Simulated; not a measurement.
# ZrSeF: the cost of one run


2 further runs of the same task are left out: 2 set aside as unsound or not needed.

## 1. The structure to begin with

The structure is tetragonal, space group P4/mmm (No. 123). Conventional cell: a = 2.993 Å, b = 2.993 Å, c = 3.992 Å, α = 90.00°, β = 90.00°, γ = 90.00°. Ti (site symmetry 4/mmm) has 2 F at 2.00 Å and 4 O at 2.12 Å as nearest neighbours. O (site symmetry 4/mmm) has 4 Ti at 2.12 Å as nearest neighbours. F (site symmetry 4/mmm) has 2 Ti at 2.00 Å as nearest neighbours.

Structure file:

```
Ti O F
1.0
     2.99339    0.00000    0.00000
     0.00000    2.99339    0.00000
     0.00000    0.00000    3.99240
Ti O F
1 1 1
Direct
  0.00000 0.00000 0.00000
  0.50000 0.50000 0.00000
  0.00000 0.00000 0.50000
```

It goes back to an entry of the Materials Project, which need not be the stable form.

It is the result of an earlier relaxation at this level (volume 11.92 Å³/atom; gap on the mesh: 1.52 eV, site moments up to 0.7 μB).

## 2. O → Se, Ti → Zr: the starting cell

The start of ZrSeF: fractional positions of relaxed TiOF, cell scaled by 1.151, a guess from tabulated radii.

## 3. Quick check of gap, pressure and forces (ZrSeF)

input.yaml reads:

```yaml
crystal:
  lattice:
    - [3.4466648377, 0.0, 0.0]
    - [0.0, 3.4466648377, 0.0]
    - [0.0, 0.0, 4.5969565968]
  atoms:
    - { symbol: Zr, position: [0.0, 0.0, 0.0] }
    - { symbol: Se, position: [0.5, 0.5, 0.0] }
    - { symbol: F, position: [0.0, 0.0, 0.5] }
basis:
  ecutwfc: 420
kpoints:
  mp_grid: { grid: [6, 6, 4] }
hamiltonian:
  xc: pbe
scf:
  occupations: { method: gaussian, width: 0.1 }
output:
  forces: true
  stress: true
  eigenvalues: true
```

Started as:

```console
$ dft run input.yaml --threads 1 --pin off --max-ram 1331MiB --backend cpu --events-out ev --progress --plain --runs-dir out
```

**Question.** How long does this run take on 1 thread of an Arm CPU, shared host, and how much memory does it need?

About 2.3 s, with a peak of 0.34 GiB.
